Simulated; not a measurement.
# C3H10AlN: a spread of methods and bases

Aim: run C3H10AlN under a spread of inputs, and see what each costs and gives.

Method: the settings change from run to run; program: unnamed code, Gaussian basis.

## (1) The molecule

An earlier PBE0-D4 in a triple-zeta def2 set relaxation fixed the geometry.

SMILES `CC(C)[NH][AlH2]`, 15 atoms, charge 0, spin multiplicity 1.

Atoms are counted from 1 here; the program's logs count them from 0.

Bond lengths: C1–C2 1.523 Å, C1–H6 1.092 Å, C1–H7 1.093 Å, C1–H8 1.095 Å, C2–C3 1.523 Å, C2–N4 1.453 Å, C2–H9 1.097 Å, C3–H10 1.092 Å, C3–H11 1.093 Å, C3–H12 1.095 Å, N4–Al5 1.767 Å, N4–H13 1.012 Å, Al5–H14 1.585 Å, Al5–H15 1.584 Å. Angles: C2–C1–H6 110.7°, C2–C1–H7 111.4°, C2–C1–H8 110.4°, H6–C1–H7 108.6°, H6–C1–H8 107.9°, H7–C1–H8 107.8°, C1–C2–C3 111.0°, C1–C2–N4 111.4°, C1–C2–H9 108.0°, C3–C2–N4 111.4°, C3–C2–H9 108.0°, N4–C2–H9 106.8°, C2–C3–H10 110.7°, C2–C3–H11 111.3°, C2–C3–H12 110.4°, H10–C3–H11 108.6°, H10–C3–H12 107.9°, H11–C3–H12 107.8° and more.

## (2) PBE0/cc-pVTZ

This run has charge -1, multiplicity 2, high accuracy.

in.yaml reads:

```yaml
crystal:
  periodic: [false, false, false]
  atoms:
    - {symbol: C, position_ang: [-0.394127, -1.431825, -0.824475]}
    - {symbol: C, position_ang: [0.281770, -0.313032, -0.043440]}
    - {symbol: C, position_ang: [1.462763, 0.256571, -0.817541]}
    - {symbol: N, position_ang: [-0.664847, 0.726667, 0.321099]}
    - {symbol: Al, position_ang: [-1.158312, 1.255561, 1.933783]}
    - {symbol: H, position_ang: [-1.217620, -1.861051, -0.250523]}
    - {symbol: H, position_ang: [0.312188, -2.229449, -1.069275]}
    - {symbol: H, position_ang: [-0.802759, -1.047003, -1.764700]}
    - {symbol: H, position_ang: [0.663794, -0.737050, 0.893685]}
    - {symbol: H, position_ang: [1.965533, 1.033898, -0.238947]}
    - {symbol: H, position_ang: [2.190982, -0.521291, -1.061725]}
    - {symbol: H, position_ang: [1.122374, 0.702721, -1.757865]}
    - {symbol: H, position_ang: [-1.060047, 1.168264, -0.499203]}
    - {symbol: H, position_ang: [-0.501710, 0.521059, 3.174945]}
    - {symbol: H, position_ang: [-2.221785, 2.425262, 2.033681]}
basis:
  gaussian: {orbitals: cc-pVTZ}
total_charge: -1
magnetization: {spin_polarized: true, initial_magnetization: 1}
hamiltonian: {xc: {name: PBE0}}
accuracy: high
output: {forces: true}
```

The run is started by

```console
$ dft run in.yaml --threads 4 --pin off --events-out ev --progress --plain --max-ram 10444MiB
```

Output, shortened:

```text
Functional definition: PBE0
  name "PBE0"
  cite "Adamo & Barone, J. Chem. Phys. 110, 6158 (1999) doi:10.1063/1.478522"
  cite "Perdew, Burke & Ernzerhof, Phys. Rev. Lett. 77, 3865 (1996) doi:10.1103/PhysRevLett.77.3865"
  parent pbe
[...]
5379 factors; integrals over basis functions are off by at most 1.8e-8 eV
[...]
mean field -11353.95165342 eV, -417.2500272784 hartree, gradient 4.3e-8 eV, S^2 0.755148; 2 other end points of the search recorded, 0 dependent functions left out
[...]
reference -11353.95165721 eV, -417.2500274177 hartree; 25, 24 occupied and 269, 270 virtual orbitals, 5379 factors
Total energy: -11353.95165721 eV, -417.2500274177 hartree
Atom 0 at    -0.394127    -1.431825    -0.824475 Å, force     0.051060    -0.151310    -0.032571 eV/Å
Atom 1 at     0.281770    -0.313032    -0.043440 Å, force    -0.633843     0.695371     0.227709 eV/Å
Atom 2 at     1.462763     0.256571    -0.817541 Å, force     0.145650    -0.065230    -0.032082 eV/Å
Atom 3 at    -0.664847     0.726667     0.321099 Å, force     0.774290    -0.836264    -1.713209 eV/Å
Atom 4 at    -1.158312     1.255561     1.933783 Å, force    -0.421703     0.453448     1.448254 eV/Å
Atom 5 at    -1.217620    -1.861051    -0.250523 Å, force     0.008459     0.067593     0.030151 eV/Å
Atom 6 at     0.312188    -2.229449    -1.069275 Å, force     0.045316    -0.138804    -0.079192 eV/Å
Atom 7 at    -0.802759    -1.047003    -1.764700 Å, force    -0.007440     0.028680    -0.016954 eV/Å
Atom 8 at     0.663794    -0.737050     0.893685 Å, force    -0.007674     0.008529    -0.001598 eV/Å
Atom 9 at     1.965533     1.033898    -0.238947 Å, force    -0.067974    -0.002244     0.029897 eV/Å
Atom 10 at     2.190982    -0.521291    -1.061725 Å, force     0.133994    -0.057578    -0.079056 eV/Å
Atom 11 at     1.122374     0.702721    -1.757865 Å, force    -0.027684     0.010408    -0.016749 eV/Å
Atom 12 at    -1.060047     1.168264    -0.499203 Å, force     0.062109    -0.069462     0.044102 eV/Å
Atom 13 at    -0.501710     0.521059     3.174945 Å, force     0.179921    -0.201012     0.234614 eV/Å
Atom 14 at    -2.221785     2.425262     2.033681 Å, force    -0.234482     0.257876    -0.043317 eV/Å
Dipole moment:     0.823689    -0.894144    -1.612221 e Å
```

It took 49 s on 4 threads of Arm Neoverse V1, shared host; peak memory 3.2 GiB.

Largest force 2.058 eV/Å, ⟨S²⟩ 0.755.

## (3) LC-wPBE/def2-TZVPP

Set apart from the defaults: unrestricted orbitals.

Changes to in.yaml since step 2:

```diff
@@ -19,7 +19,5 @@
 basis:
-  gaussian: {orbitals: cc-pVTZ}
-total_charge: -1
-magnetization: {spin_polarized: true, initial_magnetization: 1}
-hamiltonian: {xc: {name: PBE0}}
-accuracy: high
+  gaussian: {orbitals: def2-TZVPP}
+magnetization: {spin_polarized: true, initial_magnetization: 0}
+hamiltonian: {xc: {name: LC-wPBE}}
 output: {forces: true}
```

Launched as before.

Output:

```text
Functional definition: LC-wPBE
  name "LC-wPBE"
  cite "Vydrov & Scuseria, J. Chem. Phys. 125, 234109 (2006) doi:10.1063/1.2409292"
  cite "Heyd & Scuseria, J. Chem. Phys. 120, 7274 (2004) doi:10.1063/1.1668634"
  cite "Ernzerhof & Perdew, J. Chem. Phys. 109, 3313 (1998) doi:10.1063/1.476928"
  cite "Perdew, Burke & Ernzerhof, Phys. Rev. Lett. 77, 3865 (1996) doi:10.1103/PhysRevLett.77.3865"
  parent pbe
  parameter omega = 0.4/bohr
  exchange = pbe_x_sr(omega) + exact_x_lr(omega)
  correlation = pbe_c
1554 factors; their error is unknown
541 factors; integrals over basis functions are off by at most 3.4e-5 eV
mean field evaluation 1: about -11351.4982 eV, gradient 4.2e1 eV
mean field evaluation 2: about -11352.5606 eV, gradient 3.9e1 eV
mean field evaluation 4: about -11358.8243 eV, gradient 1.8e0 eV
mean field evaluation 8: about -11358.8456 eV, gradient 1.0e-1 eV
mean field evaluation 16: about -11358.8078 eV, gradient 1.5e-4 eV
mean field -11358.80780446 eV, -417.4284875375 hartree, gradient 5.6e-5 eV, S^2 0.000000; 0 other end points of the search recorded, 0 dependent functions left out
the calculation of the forces begins
reference -11358.80780447 eV, -417.4284875379 hartree; 24, 24 occupied and 282, 282 virtual orbitals, 1554 factors
Total energy: -11358.80780447 eV, -417.4284875379 hartree
Atom 0 at    -0.394127    -1.431825    -0.824475 Å, force    -0.011745    -0.015650    -0.032088 eV/Å
Atom 1 at     0.281770    -0.313032    -0.043440 Å, force     0.059971    -0.066857     0.049600 eV/Å
Atom 2 at     1.462763     0.256571    -0.817541 Å, force     0.017238     0.010095    -0.032002 eV/Å
Atom 3 at    -0.664847     0.726667     0.321099 Å, force    -0.076708     0.084335     0.001512 eV/Å
Atom 4 at    -1.158312     1.255561     1.933783 Å, force     0.019565    -0.022064    -0.055839 eV/Å
Atom 5 at    -1.217620    -1.861051    -0.250523 Å, force     0.057887     0.029193    -0.037478 eV/Å
Atom 6 at     0.312188    -2.229449    -1.069275 Å, force    -0.048029     0.061464     0.023109 eV/Å
Atom 7 at    -0.802759    -1.047003    -1.764700 Å, force     0.031813    -0.022193     0.071986 eV/Å
Atom 8 at     0.663794    -0.737050     0.893685 Å, force    -0.020842     0.023037    -0.081823 eV/Å
Atom 9 at     1.965533     1.033898    -0.238947 Å, force    -0.034480    -0.054691    -0.037707 eV/Å
Atom 10 at     2.190982    -0.521291    -1.061725 Å, force    -0.056597     0.053765     0.022872 eV/Å
Atom 11 at     1.122374     0.702721    -1.757865 Å, force     0.018787    -0.033867     0.072304 eV/Å
Atom 12 at    -1.060047     1.168264    -0.499203 Å, force     0.031401    -0.035232     0.071627 eV/Å
Atom 13 at    -0.501710     0.521059     3.174945 Å, force    -0.043715     0.049412    -0.048669 eV/Å
Atom 14 at    -2.221785     2.425262     2.033681 Å, force     0.055453    -0.060745     0.012596 eV/Å
Dipole moment:     0.069481    -0.074448    -0.219157 e Å
```

It took 7.5 s on 4 threads of Arm Neoverse V1, shared host; peak memory 0.79 GiB.

Largest force 0.114 eV/Å, dipole 1.16 D, ⟨S²⟩ 0.000.

## (4) SVWN5/x2c-TZVPPall

This run has charge +1, multiplicity 2.

Changes to in.yaml since step 3:

```diff
@@ -19,5 +19,6 @@
 basis:
-  gaussian: {orbitals: def2-TZVPP}
-magnetization: {spin_polarized: true, initial_magnetization: 0}
-hamiltonian: {xc: {name: LC-wPBE}}
+  gaussian: {orbitals: x2c-TZVPPall}
+total_charge: 1
+magnetization: {spin_polarized: true, initial_magnetization: 1}
+hamiltonian: {xc: {name: SVWN5}}
 output: {forces: true}
```

Launched as before.

Output, shortened:

```text
Functional definition: SVWN5
  name "SVWN5"
  cite "Dirac, Proc. Camb. Phil. Soc. 26, 376 (1930) doi:10.1017/S0305004100016108"
  cite "Slater, Phys. Rev. 81, 385 (1951) doi:10.1103/PhysRev.81.385"
  cite "Vosko, Wilk & Nusair, Can. J. Phys. 58, 1200 (1980) doi:10.1139/p80-159"
[...]
1552 factors; their error is unknown
[...]
mean field -11296.57561638 eV, -415.1414968080 hartree, gradient 1.1e-5 eV, S^2 0.752080; 6 other end points of the search recorded, 0 dependent functions left out
[...]
reference -11296.57566486 eV, -415.1414985896 hartree; 24, 23 occupied and 282, 283 virtual orbitals, 1552 factors
Total energy: -11296.57566486 eV, -415.1414985896 hartree
Relativity: scalar
Atom 0 at    -0.394127    -1.431825    -0.824475 Å, force    -0.684190     0.270734    -0.316157 eV/Å
Atom 1 at     0.281770    -0.313032    -0.043440 Å, force     0.117371     0.592434     1.101904 eV/Å
[...]
Atom 5 at    -1.217620    -1.861051    -0.250523 Å, force    -0.167200    -0.092191     0.170742 eV/Å
Atom 6 at     0.312188    -2.229449    -1.069275 Å, force     0.421126     0.007286     0.100263 eV/Å
Atom 7 at    -0.802759    -1.047003    -1.764700 Å, force    -0.071730     0.055396    -0.251128 eV/Å
Atom 8 at     0.663794    -0.737050     0.893685 Å, force     0.005116    -0.077839     0.293949 eV/Å
Atom 9 at     1.965533     1.033898    -0.238947 Å, force     0.090316     0.158772     0.176077 eV/Å
Atom 10 at     2.190982    -0.521291    -1.061725 Å, force    -0.029695    -0.378202     0.053727 eV/Å
Atom 11 at     1.122374     0.702721    -1.757865 Å, force    -0.008865     0.091002    -0.276897 eV/Å
Atom 12 at    -1.060047     1.168264    -0.499203 Å, force    -0.438590     0.265973    -0.849917 eV/Å
Atom 13 at    -0.501710     0.521059     3.174945 Å, force     0.009568    -0.206276    -0.146416 eV/Å
Atom 14 at    -2.221785     2.425262     2.033681 Å, force     0.113003     0.094451    -0.192917 eV/Å
Dipole moment:    -0.110323     0.105302    -0.066155 e Å
```

It took 9 s on 4 threads of Arm Neoverse V1, shared host; peak memory 0.7 GiB.

Largest force 3.077 eV/Å, ⟨S²⟩ 0.752.

## (5) B3LYP5/def2-SVP

Options: high accuracy.

Changes to in.yaml since step 4:

```diff
@@ -19,6 +19,4 @@
 basis:
-  gaussian: {orbitals: x2c-TZVPPall}
-total_charge: 1
-magnetization: {spin_polarized: true, initial_magnetization: 1}
-hamiltonian: {xc: {name: SVWN5}}
-output: {forces: true}
+  gaussian: {orbitals: def2-SVP}
+hamiltonian: {xc: {name: B3LYP5}}
+accuracy: high
```

Launched as before.

Output, shortened:

```text
Functional definition: B3LYP5
  name "B3LYP5"
  cite "Stephens, Devlin, Chabalowski & Frisch, J. Phys. Chem. 98, 11623 (1994) doi:10.1021/j100096a001"
  cite "Becke, Phys. Rev. A 38, 3098 (1988) doi:10.1103/PhysRevA.38.3098"
  cite "Lee, Yang & Parr, Phys. Rev. B 37, 785 (1988) doi:10.1103/PhysRevB.37.785"
  cite "Vosko, Wilk & Nusair, Can. J. Phys. 58, 1200 (1980) doi:10.1139/p80-159"
[...]
3060 factors; integrals over basis functions are off by at most 9.0e-9 eV
[...]
mean field -11352.14561371 eV, -417.1836565430 hartree, gradient 1.1e-8 eV, S^2 0.000000; 0 other end points of the search recorded, 0 dependent functions left out
reference -11352.14566547 eV, -417.1836584452 hartree; 24, 24 occupied and 100, 100 virtual orbitals, 3060 factors
Total energy: -11352.14566547 eV, -417.1836584452 hartree
```

It took 4.7 s on 4 threads of Arm Neoverse V1, shared host; peak memory 0.62 GiB.

## (6) wB97/6-31++G**

Changes to in.yaml since step 5:

```diff
@@ -19,4 +19,4 @@
 basis:
-  gaussian: {orbitals: def2-SVP}
-hamiltonian: {xc: {name: B3LYP5}}
-accuracy: high
+  gaussian: {orbitals: "6-31++G**"}
+hamiltonian: {xc: {name: wB97}}
+output: {forces: true}
```

Same command.

Output, shortened:

```text
Functional definition: wB97
  name "wB97"
  cite "Chai & Head-Gordon, J. Chem. Phys. 128, 084106 (2008) doi:10.1063/1.2834918"
  cite "Becke, J. Chem. Phys. 107, 8554 (1997) doi:10.1063/1.475007"
[...]
  # The coefficients of nought are those of the uniform gas.
[...]
      + integral(e_c_pw_opposite_spin*poly(b97_u_opposite, 1, cos1, cos2, cos3, cos4))
1635 factors; their error is unknown
600 factors; integrals over basis functions are off by at most 2.2e-5 eV
[...]
mean field -11360.75297114 eV, -417.4999710944 hartree, gradient 3.9e-5 eV, S^2 0.000000; 0 other end points of the search recorded, 0 dependent functions left out
[...]
reference -11360.75294377 eV, -417.4999700886 hartree; 24, 24 occupied and 135, 135 virtual orbitals, 1635 factors
Total energy: -11360.75294377 eV, -417.4999700886 hartree
[...]
Atom 5 at    -1.217620    -1.861051    -0.250523 Å, force    -0.117895    -0.060460     0.078131 eV/Å
Atom 6 at     0.312188    -2.229449    -1.069275 Å, force     0.098282    -0.111133    -0.034941 eV/Å
Atom 7 at    -0.802759    -1.047003    -1.764700 Å, force    -0.058799     0.061103    -0.132020 eV/Å
Atom 8 at     0.663794    -0.737050     0.893685 Å, force     0.057063    -0.063552     0.136405 eV/Å
Atom 9 at     1.965533     1.033898    -0.238947 Å, force     0.070905     0.111405     0.078878 eV/Å
Atom 10 at     2.190982    -0.521291    -1.061725 Å, force     0.101582    -0.108012    -0.035064 eV/Å
Atom 11 at     1.122374     0.702721    -1.757865 Å, force    -0.054618     0.064794    -0.131750 eV/Å
Atom 12 at    -1.060047     1.168264    -0.499203 Å, force    -0.074156     0.082827    -0.158669 eV/Å
Atom 13 at    -0.501710     0.521059     3.174945 Å, force    -0.004549     0.005890    -0.004765 eV/Å
Atom 14 at    -2.221785     2.425262     2.033681 Å, force     0.012775    -0.013700     0.006691 eV/Å
Dipole moment:     0.066039    -0.070873    -0.195129 e Å
```

Wall time 6 s (4 threads of Arm Neoverse V1, shared host); peak memory 0.38 GiB.

Largest force 0.430 eV/Å, dipole 1.05 D.

## (7) MP2/cc-pVDZ

Set apart from the defaults: the search for lower states set to light.

Changes to in.yaml since step 6:

```diff
@@ -19,4 +19,5 @@
 basis:
-  gaussian: {orbitals: "6-31++G**"}
-hamiltonian: {xc: {name: wB97}}
-output: {forces: true}
+  gaussian: {orbitals: cc-pVDZ}
+hamiltonian: {xc: {name: HF}}
+correlation: {method: mp2}
+scf: {lower_state_search: light}
```

The command is unchanged.

Output:

```text
Functional definition: HF
  name "HF"
  cite "Fock, Z. Phys. 61, 126 (1930) doi:10.1007/BF01340294"
  parent pbe
  exchange = exact_x
  correlation = 0
1138 factors; integrals over basis functions are off by at most 9.6e-4 eV
mean field evaluation 1: about -11310.9141 eV, gradient 3.8e1 eV
mean field evaluation 2: about -11311.0948 eV, gradient 3.8e1 eV
mean field evaluation 4: about -11315.0055 eV, gradient 4.6e0 eV
mean field evaluation 8: about -11315.0738 eV, gradient 1.3e-4 eV
mean field -11315.07379883 eV, -415.8212924744 hartree, gradient 4.8e-6 eV, S^2 0.000000; 0 other end points of the search recorded, 0 dependent functions left out
9 core orbitals not correlated: weight in the atoms' cores, before any rotation towards them, 1.000 or more for the frozen orbitals, at most 0.000 for the correlated occupied ones
reference -11315.07379883 eV, -415.8212924744 hartree; 15, 15 occupied and 100, 100 virtual orbitals, 1138 factors
second order -18.43514006 eV of doubles, -0.00000000 eV of singles
Total energy: -11333.50893889 eV, -416.4987713760 hartree
```

Run time: 0.8 s. Hardware: 4 threads of Arm Neoverse V1, shared host.

## (8) r2SCANh/cc-pVTZ

Set apart from the defaults: atoms shaken by 0.15 Å.

in.yaml reads:

```yaml
crystal:
  periodic: [false, false, false]
  atoms:
    - {symbol: C, position_ang: [-0.165295, -1.439512, -0.840231]}
    - {symbol: C, position_ang: [0.361798, -0.561614, 0.046730]}
    - {symbol: C, position_ang: [1.443183, 0.065796, -0.995042]}
    - {symbol: N, position_ang: [-0.725758, 0.605373, 0.294007]}
    - {symbol: Al, position_ang: [-1.302507, 1.536940, 1.933705]}
    - {symbol: H, position_ang: [-1.567082, -1.714596, -0.218647]}
    - {symbol: H, position_ang: [0.205998, -2.334121, -0.827951]}
    - {symbol: H, position_ang: [-0.977799, -1.390238, -1.807844]}
    - {symbol: H, position_ang: [0.509608, -0.881840, 0.891367]}
    - {symbol: H, position_ang: [1.988484, 1.154001, -0.241750]}
    - {symbol: H, position_ang: [2.295491, -0.423794, -0.899115]}
    - {symbol: H, position_ang: [1.493213, 0.621888, -1.824261]}
    - {symbol: H, position_ang: [-1.000430, 1.197629, -0.384085]}
    - {symbol: H, position_ang: [-0.326099, 0.576508, 3.397580]}
    - {symbol: H, position_ang: [-2.386979, 2.445112, 2.417676]}
basis:
  gaussian: {orbitals: cc-pVTZ}
hamiltonian: {xc: {name: r2SCANh}}
```

Launched as before.

Output, shortened:

```text
Functional definition: r2SCANh
  name "r2SCANh"
  cite "Bursch, Neugebauer, Ehlert & Grimme, J. Chem. Phys. 156, 134105 (2022) doi:10.1063/5.0086040"
  cite "Furness, Kaplan, Ning, Perdew & Sun, J. Phys. Chem. Lett. 11, 8208 (2020) doi:10.1021/acs.jpclett.0c02405"
  cite "Furness, Kaplan, Ning, Perdew & Sun, J. Phys. Chem. Lett. 11, 9248 (2020) doi:10.1021/acs.jpclett.0c03077"
  parent r2scan
[...]
1540 factors; their error is unknown
[...]
mean field -11350.66666367 eV, -417.1293061317 hartree, gradient 2.1e-5 eV, S^2 0.000000; 0 other end points of the search recorded, 0 dependent functions left out
reference -11350.66667933 eV, -417.1293067072 hartree; 24, 24 occupied and 270, 270 virtual orbitals, 1540 factors
Total energy: -11350.66667933 eV, -417.1293067072 hartree
```

It took 6 s on 4 threads of Arm Neoverse V1, shared host; peak memory 0.66 GiB.

## (9) LC-wPBE/def2-SVP

Set apart from the defaults: atoms shaken by 0.08 Å, a point charge of 2.00 e beside it.

in.yaml reads:

```yaml
crystal:
  periodic: [false, false, false]
  atoms:
    - {symbol: C, position_ang: [-0.464133, -1.522088, -0.787939]}
    - {symbol: C, position_ang: [0.297713, -0.197194, -0.042081]}
    - {symbol: C, position_ang: [1.426861, 0.031545, -0.889064]}
    - {symbol: N, position_ang: [-0.745205, 0.644484, 0.419880]}
    - {symbol: Al, position_ang: [-1.224752, 1.356944, 1.835563]}
    - {symbol: H, position_ang: [-1.374921, -1.750478, -0.119825]}
    - {symbol: H, position_ang: [0.411573, -2.254607, -1.050689]}
    - {symbol: H, position_ang: [-0.725381, -1.079773, -1.690652]}
    - {symbol: H, position_ang: [0.671065, -0.826777, 0.943439]}
    - {symbol: H, position_ang: [1.980871, 1.001445, -0.432578]}
    - {symbol: H, position_ang: [2.263661, -0.511708, -1.029954]}
    - {symbol: H, position_ang: [1.093376, 0.645652, -1.655904]}
    - {symbol: H, position_ang: [-1.052545, 1.136218, -0.560545]}
    - {symbol: H, position_ang: [-0.520581, 0.531791, 3.214851]}
    - {symbol: H, position_ang: [-2.037254, 2.371570, 2.177712]}
basis:
  gaussian: {orbitals: def2-SVP, point_charges: [{charge: 2.00, position_ang: [4.786, 0.425, -0.963]}]}
hamiltonian: {xc: {name: LC-wPBE}}
```

Launched as before.

Output, shortened:

```text
Functional definition: LC-wPBE
  name "LC-wPBE"
  cite "Vydrov & Scuseria, J. Chem. Phys. 125, 234109 (2006) doi:10.1063/1.2409292"
  cite "Heyd & Scuseria, J. Chem. Phys. 120, 7274 (2004) doi:10.1063/1.1668634"
  cite "Ernzerhof & Perdew, J. Chem. Phys. 109, 3313 (1998) doi:10.1063/1.476928"
  cite "Perdew, Burke & Ernzerhof, Phys. Rev. Lett. 77, 3865 (1996) doi:10.1103/PhysRevLett.77.3865"
  parent pbe
[...]
1419 factors; their error is unknown
479 factors; integrals over basis functions are off by at most 2.7e-5 eV
[...]
mean field -11347.57030174 eV, -417.0155169294 hartree, gradient 3.4e-5 eV, S^2 0.000000; 0 other end points of the search recorded, 0 dependent functions left out
reference -11347.57030174 eV, -417.0155169297 hartree; 24, 24 occupied and 100, 100 virtual orbitals, 1419 factors
Total energy: -11347.57030174 eV, -417.0155169297 hartree
```

Wall time 1.4 s (4 threads of Arm Neoverse V1, shared host).

## (10) The runs in one table

| level | charge | multiplicity | geometry | functions | energy (eV) | time |
| --- | --- | --- | --- | --- | --- | --- |
| PBE0/cc-pVTZ | -1 | 2 | relaxed | 294 | -11353.952 | 49 s |
| LC-wPBE/def2-TZVPP | 0 | 1 | relaxed | 306 | -11358.808 | 7.5 s |
| SVWN5/x2c-TZVPPall | 1 | 2 | relaxed | 306 | -11296.576 | 9 s |
| B3LYP5/def2-SVP | 0 | 1 | relaxed | 124 | -11352.146 | 4.7 s |
| wB97/6-31++G** | 0 | 1 | relaxed | 159 | -11360.753 | 6 s |
| MP2/cc-pVDZ | 0 | 1 | relaxed | 124 | -11333.509 | 0.8 s |
| r2SCANh/cc-pVTZ | 0 | 1 | shaken | 294 | -11350.667 | 6 s |
| LC-wPBE/def2-SVP | 0 | 1 | shaken, point charge | 124 | -11347.570 | 1.4 s |

## (11) What came out

```
                                         quantity               value
                                             runs                   8
                                         quickest  MP2/cc-pVDZ, 0.8 s
                                          slowest  PBE0/cc-pVTZ, 49 s
spread of total energies, same state and geometry             27.2 eV
                  dipole, same state and geometry      1.05 to 1.16 D
```

Run time spans a factor of 61, from MP2/cc-pVDZ to PBE0/cc-pVTZ. The jobs differ in tasks and options as well as level. At the PBE0-D4/def2-TZVP geometry and in the same state, runs without warnings or point charges leave forces up to 0.43 eV/Å (wB97/6-31++G**).
